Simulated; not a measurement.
# Sn: symmetry broken, then relaxed and further scans, part 4 of 4

The task, for Sn: break the symmetry and see whether a relaxation comes back.

DFT r2SCAN, scalar-relativistic, plane waves, PAW. Earlier steps stand in the parts before.

**9. Zero of the scan**

input.yaml

```yaml
crystal:
  lattice:
    - [0.0, -3.782571595, 0.0]
    - [-3.782571595, 0.0, 0.0]
    - [0.0, 0.0, -3.782571595]
  atoms:
    - { symbol: Sn, position: [0.5, 0.5, 0.5] }
    - { symbol: Sn, position: [0.0, 0.0, 0.0] }
basis:
  ecutwfc: 500
kpoints:
  mp_grid: { grid: [10, 10, 10] }
hamiltonian:
  xc: r2scan
scf:
  occupations: { method: gaussian, width: 0.15 }
output:
  forces: true
  stress: true
  eigenvalues: true
  write_density: true
  write_potential: true
  elf: true
  volumetric_format: npy
```

The run is started by

```
$ dft run input.yaml --threads 1 --pin off --max-ram 2560MiB --backend cpu --events-out ev --progress --plain --runs-dir out
```

Output:

```text
Warning: RAYON_NUM_THREADS=1 ignored (pool sized by the plan → 1); use --threads N
Engine: dft, x86_64-unknown-linux-gnu
Pseudopotentials: kind: paw
Pseudopotential: Sn, paw, valence charge 14, recommended cutoff 500 eV (meta_gga), Sn.paw
Functional definition: r2SCAN
  parameter k0 = 0.174
  parameter k1 = 0.065
  parameter a1 = 4.9479
  exchange = r2scan_x(k0 = k0, k1 = k1, a1 = a1)
  correlation = r2scan_c
Crystal: 2 atoms, lattice volume = 54.120 Å³
Basis set: ecut = 500 eV, 1357 PW (Γ), exchange–correlation on 120×120×120 points (64 copies of the dense FFT grid, shifted against one another)
Bands: 18, of which v1, the nominal top of the filled ones, is band 14 counted from 1 (13 counted from 0)
Symmetry: 96 space group operations
Space group: Im-3m (ITA 229), of the structure as read, at distance tolerance 3.8e-5 Å
k-points: 56 of 1000
Non-local potential: Sn, projectors of the file, l = 0: 2, l = 1: 2, l = 2: 2, l = 3: 2
PAW form: soft (Blöchl's): semilocal exchange-correlation on the pseudo side does not see the compensation charge
PAW frozen core: Sn, regenerated for the run's functional (the file was generated under x = pbe(κ = 0.804, μ = 0.2195149727645171), c = pbe(β = 0.06672455060314922))
PAW one-centre angular grid: Sn, 590 points (default); XC on 249 of its mesh's 2787 points in the sphere
Initial density: superposition of atomic densities (neutral atoms: chi_scale 0, normalization atom), corrected by the library's trained network
Initial wavefunctions: pseudopotential atomic-orbital guess
Functional: x = r2scan, c = r2scan; τ floored in thin density (d = 2e-4 eV/Å³)
SCF iter   1: F=—  HF=-12076.770021 eV  |F-HF|=—  |Δ(HF+E_count)|=         —  Δρ=5.17e-3  dr2=5.90e-3  dr2_τ=5.04e-4  ethr=1.77e-3  ⟨swp⟩=6.7  Hψ=11253  notcnv=0  defer=5
automatic band count: the SCF goes on with 22 bands, as 18 were too few: the levels above may hold too much charge
preconditioner: auto → Kerker (q_TF=auto, 2.445 Å⁻¹)  [metal: Δε(μ)=0.054 eV  Ē_g=24.316 eV  σ=0.150 eV  W_gap=0.20  n_scr=18 (ndim 8)  ℏωp=26.7 eV  f_vac=0.000  D(μ)=1.29/eV (n_scr^D=6)]
SCF iter   2: F=—  HF=-12076.784492 eV  |F-HF|=—  |Δ(HF+E_count)|=   1.45e-2  Δρ=2.33e-3  dr2=1.19e-3  dr2_τ=4.97e-5  ethr=2.11e-5  ⟨swp⟩=2.0  Hψ=2523  notcnv=0  defer=43
SCF iter   3: F=—  HF=-12076.785476 eV  |F-HF|=—  |Δ(HF+E_count)|=   9.84e-4  Δρ=7.94e-4  dr2=1.65e-4  dr2_τ=7.70e-6  ethr=4.24e-6  ⟨swp⟩=2.0  Hψ=1321  notcnv=0  defer=43
SCF iter   4: F=—  HF=-12076.785619 eV  |F-HF|=—  |Δ(HF+E_count)|=   1.43e-4  Δρ=1.51e-4  dr2=1.06e-5  dr2_τ=6.77e-8  ethr=5.90e-7  ⟨swp⟩=2.4  Hψ=1878  notcnv=0  defer=43
SCF iter   5: F=—  HF=-12076.785636 eV  |F-HF|=—  |Δ(HF+E_count)|=   1.70e-5  Δρ=5.46e-5  dr2=1.37e-6  dr2_τ=3.72e-8  ethr=3.80e-8  ⟨swp⟩=2.0  Hψ=1337  notcnv=0  defer=43
SCF iter   6: F=-12076.785641 eV  HF=-12076.785640 eV  |F-HF|=5.44e-8  |Δ(HF+E_count)|=   4.67e-6  Δρ=1.23e-5  dr2=7.26e-8  dr2_τ=2.25e-9  ethr=3.57e-10  ⟨swp⟩=11.7  Hψ=9673  notcnv=0
SCF 1 converged in 6 iterations: F = -12076.785641 eV  dr2 = 7.26e-8
SCF converged after 6 iterations
Free energy (F): -12076.785641 eV
Harris-Foulkes:  -12076.785640 eV  (|F-HF|=5.44e-8)
Internal energy: -12076.771253 eV  (E = F + TS)
E sigma→0 (E₀):  -12076.778447 eV
Entropy (-TS):   -0.014387 eV (-7.194 meV/atom)
Fermi energy:    10.896580 eV
--- Per-component energies (eV) ---
  E_band       = -178.810847
  E_kinetic    = 371.388568
  E_local      = -1640.405575  (includes V_loc(G=0)·N_el)
  E_nonlocal   = -66.229718
  E_hartree    = 1037.862273
  E_xc         = -749.809317
  E_vxc        = -209.622392  (∫ρ·V_xc dr)
  E_paw        = -8315.668031  (= ΣΔE_a)
  E_vpaw       = -723.130487  (= ΣTr[D̂ρ^β])
  E_aug_tail   = -0.000001  (compensation charges beyond the density's cutoff)
  E_vtau       = 13.474396  (kinetic-family band-sum trace: ∫τ·v_τ [+ j·A + Jᵃ·Aᵃ] dr)
  E_ewald      = -2715.380094
  E_core_change = 1.470640  (= ΣΔE_core)
  E_smearing   = -0.014387  (= −TS)
  E_closure    = -0.000000  (closes the sum)
  Σ components = -12076.785641   (vs F -12076.785641, Δ=0.00e0)
--- Forces (eV/Å), atoms counted from 1 ---
  atom   1  Sn    -0.00000000    -0.00000000     0.00000000
  atom   2  Sn    -0.00000000    -0.00000000     0.00000000
  max |Σ_I F_I| component: 5.56e-29 eV/Å
--- Stress (GPa, compression-positive) ---
       -0.405371      -0.000000       0.000000
       -0.000000      -0.405371       0.000000
        0.000000      -0.000000      -0.405371
  P = ⅓ Tr σ = -0.4054 GPa (-4.054 kbar)
--- Band table (eV; the first three rows and the last of 56) ---
  k-point 0: bands = ["-11.4961", "-11.4961", "-11.4740", "-11.4740", "-11.4740", "-11.3226", "-11.3226", "-11.2529", "-11.2529", "-11.2529", "-0.8211", "8.5752", "10.2653", "10.2653", "10.2653", "15.0445", "15.0445", "19.3441", "19.3441", "19.3441", "23.7587", "23.7587"]
  k-point 1: bands = ["-11.4917", "-11.4873", "-11.4702", "-11.4702", "-11.4685", "-11.3267", "-11.3219", "-11.2601", "-11.2601", "-11.2582", "-0.7052", "7.7739", "10.3965", "10.3965", "10.5692", "15.1369", "15.8425", "18.7061", "18.8190", "18.8190", "22.6528", "23.0566"]
  k-point 2: bands = ["-11.4789", "-11.4629", "-11.4590", "-11.4590", "-11.4527", "-11.3385", "-11.3215", "-11.2805", "-11.2805", "-11.2738", "-0.3574", "6.2883", "10.7871", "10.7871", "11.0348", "15.4149", "17.3425", "17.5648", "17.5648", "17.7655", "21.0958", "23.0431"]
  k-point 55: bands = ["-11.4009", "-11.4009", "-11.4009", "-11.4009", "-11.4009", "-11.4009", "-11.3294", "-11.3294", "-11.3294", "-11.3294", "5.5982", "5.5982", "9.3173", "9.3173", "9.3173", "9.3173", "9.3173", "9.3173", "29.9728", "29.9728", "29.9728", "29.9728"]
```

Wall time 34 s (1 thread of AMD EPYC (Zen 3), shared host); peak memory 0.48 GiB.

Density in a lattice plane of the grid's cell (edges 3.78 and 3.78 Å, at 0.000 of the third edge), which holds Sn.

Ten even steps from ' ' (0.08 e/Å³) to '@' (16.61 e/Å³):
```
%%##++--..                              ..--++##
++==--....                              ....--==
::::....                                  ....::
                                                
                                                
                                                
                                                
                                                
                                                
                                                
                                                
                                                
                                                
                                                
                                                
                                                
::::....                                  ....::
++==--....                              ....--==
%%##++--..                              ..--++##
@@%%**--..                              ..--**%%
```
Columns run along the first of these edges and rows up along the second, over one cell in 24 and 20 even steps from the bottom left corner. Atoms in the plane (fractional): Sn at (0.00, 0.00).

ELF in the same plane.

Ten even steps from ' ' (0.00) to '@' (0.37):
```
      ::++%%%%%%%%%%**======**%%%%%%%%%%++::    
    ::==**%%%%@@@@%%**======**%%@@@@%%%%**==::  
----++**%%%%%%@@@@%%**======**%%@@@@%%%%%%**++--
####%%%%%%%%@@@@@@##++======++##@@@@@@%%%%%%%%##
%%%%%%%%@@@@@@@@%%**++======++**%%@@@@@@@@%%%%%%
%%%%@@@@@@@@@@%%##++==========++##%%@@@@@@@@@@%%
%%%%@@@@%%%%##**++++==========++++**##%%%%@@@@%%
########****++++======------======++++****######
++++++++============----------============++++++
==================--------------================
++++++++============----------============++++++
########****++++======------======++++****######
%%%%@@@@%%%%##**++++==========++++**##%%%%@@@@%%
%%%%@@@@@@@@@@%%##++==========++##%%@@@@@@@@@@%%
%%%%%%%%@@@@@@@@%%**++======++**%%@@@@@@@@%%%%%%
####%%%%%%%%@@@@@@##++======++##@@@@@@%%%%%%%%##
----++**%%%%%%@@@@%%**======**%%@@@@%%%%%%**++--
    ::==**%%%%@@@@%%**======**%%@@@@%%%%**==::  
      ::++%%%%%%%%%%**======**%%%%%%%%%%++::    
      ..==##%%%%%%%%**======**%%%%%%%%##==..    
```
Columns run along the first of these edges and rows up along the second, over one cell in 24 and 20 even steps from the bottom left corner. Atoms in the plane (fractional): Sn at (0.00, 0.00).

Both are smooth fields of the valence electrons: close to the nuclei they are not physical.

The cell is repeated 2 times, 2 atoms in all. Reference values: F = -12076.7856 eV; pressure -0.41 GPa; largest force 0.000 eV/Å; gap on the mesh none (metal).

**10. The disturbance**

All atoms moved at random, sigma 0.02 Å a component, cell strained at random, sigma 0.01. Displacements in the unstrained cell, with the mean shift removed:

```tsv
atom	ux (Å)	uy (Å)	uz (Å)
Sn1	-0.010	0.008	0.014
Sn2	0.010	-0.008	-0.014
```

Strain (xx, yy, zz, yz, xz, xy; engineering shear): (0.0071, 0.0169, -0.0005, 0.0195, -0.0023, -0.0050).

**11. Single point of the disturbed structure**

input.yaml

```yaml
crystal:
  lattice:
    - [0.009404994, -3.84665151, -0.0368074753]
    - [-3.809305972, 0.009404994, 0.0042838887]
    - [0.0042838887, -0.0368074753, -3.780715234]
  atoms:
    - { symbol: Sn, position: [0.4977905064, 0.5027714201, 0.4961689733] }
    - { symbol: Sn, position: [0.0022094936, -0.0027714201, 0.0038310267] }
basis:
  ecutwfc: 500
kpoints:
  mp_grid: { grid: [10, 10, 10] }
hamiltonian:
  xc: r2scan
scf:
  occupations: { method: gaussian, width: 0.15 }
output:
  forces: true
  stress: true
  eigenvalues: true
```

The run is started by

```
$ dft run input.yaml --threads 1 --pin off --max-ram 2560MiB --backend cpu --events-out ev --progress --plain --runs-dir out
```

Output:

```text
Warning: RAYON_NUM_THREADS=1 ignored (pool sized by the plan → 1); use --threads N
[... 9 set-up lines as earlier in the session ...]
Crystal: 2 atoms, lattice volume = 55.394 Å³
Basis set: ecut = 500 eV, 1371 PW (Γ), exchange–correlation on 120×120×120 points (64 copies of the dense FFT grid, shifted against one another)
Bands: 18, of which v1, the nominal top of the filled ones, is band 14 counted from 1 (13 counted from 0)
[... 1 set-up line as earlier in the session ...]
Space group: P-1 (ITA 2), of the structure as read, at distance tolerance 3.8e-5 Å
k-points: 504 of 1000
[... 7 set-up lines as earlier in the session ...]
SCF iter   1: F=—  HF=-12076.764714 eV  |F-HF|=—  |Δ(HF+E_count)|=         —  Δρ=4.74e-3  dr2=5.07e-3  dr2_τ=4.51e-4  ethr=1.77e-3  ⟨swp⟩=6.5  Hψ=100243  notcnv=0  defer=46
automatic band count: the SCF goes on with 22 bands, as 18 were too few: the levels above may hold too much charge
preconditioner: auto → Kerker (q_TF=auto, 2.435 Å⁻¹)  [metal: Δε(μ)=0.003 eV  Ē_g=24.184 eV  σ=0.150 eV  W_gap=0.01  n_scr=18 (ndim 8)  ℏωp=26.4 eV  f_vac=0.000  D(μ)=1.26/eV (n_scr^D=6)]
SCF iter   2: F=—  HF=-12076.777219 eV  |F-HF|=—  |Δ(HF+E_count)|=   1.25e-2  Δρ=2.44e-3  dr2=1.34e-3  dr2_τ=4.18e-5  ethr=1.81e-5  ⟨swp⟩=2.9  Hψ=22846  notcnv=0  defer=284
SCF iter   3: F=—  HF=-12076.778154 eV  |F-HF|=—  |Δ(HF+E_count)|=   9.35e-4  Δρ=5.10e-4  dr2=7.85e-5  dr2_τ=3.49e-6  ethr=4.80e-6  ⟨swp⟩=2.0  Hψ=12073  notcnv=0  defer=284
SCF iter   4: F=—  HF=-12076.778235 eV  |F-HF|=—  |Δ(HF+E_count)|=   8.07e-5  Δρ=1.30e-4  dr2=7.49e-6  dr2_τ=6.96e-8  ethr=2.80e-7  ⟨swp⟩=2.2  Hψ=16887  notcnv=0  defer=284
SCF iter   5: F=—  HF=-12076.778248 eV  |F-HF|=—  |Δ(HF+E_count)|=   1.30e-5  Δρ=4.24e-5  dr2=1.04e-6  dr2_τ=1.04e-8  ethr=2.67e-8  ⟨swp⟩=2.0  Hψ=11814  notcnv=0  defer=284
```

Wall time 3.1 min (1 thread of AMD EPYC (Zen 3), shared host).

The run hit its time limit, so its numbers aren't used.

**12. Summary of results**

This closing draws on all 4 parts. Changes of volume or cell count from the first structure of part 1.

| quantity | value |
| --- | --- |
| cost of the disturbance (symmetry broken, then relaxed, step 3) | 3.7 meV/atom |
| end of the relaxation, from the reference (symmetry broken, then relaxed, step 3) | -0.3 meV/atom |
| final space group (symmetry broken, then relaxed, step 3) | Im-3m (tolerance 0.05 Å; reference Im-3m) |
| volume change (symmetry broken, then relaxed, step 3) | -0.91 % |

In words: Symmetry broken, then relaxed, step 3: it comes back to the reference (within 1.5 meV/atom), so the structure resists this disturbance. Test of stability by relaxation, step 7: this part did not finish, so it gives no result. Test of stability by relaxation, step 10: this part did not finish, so it gives no result.
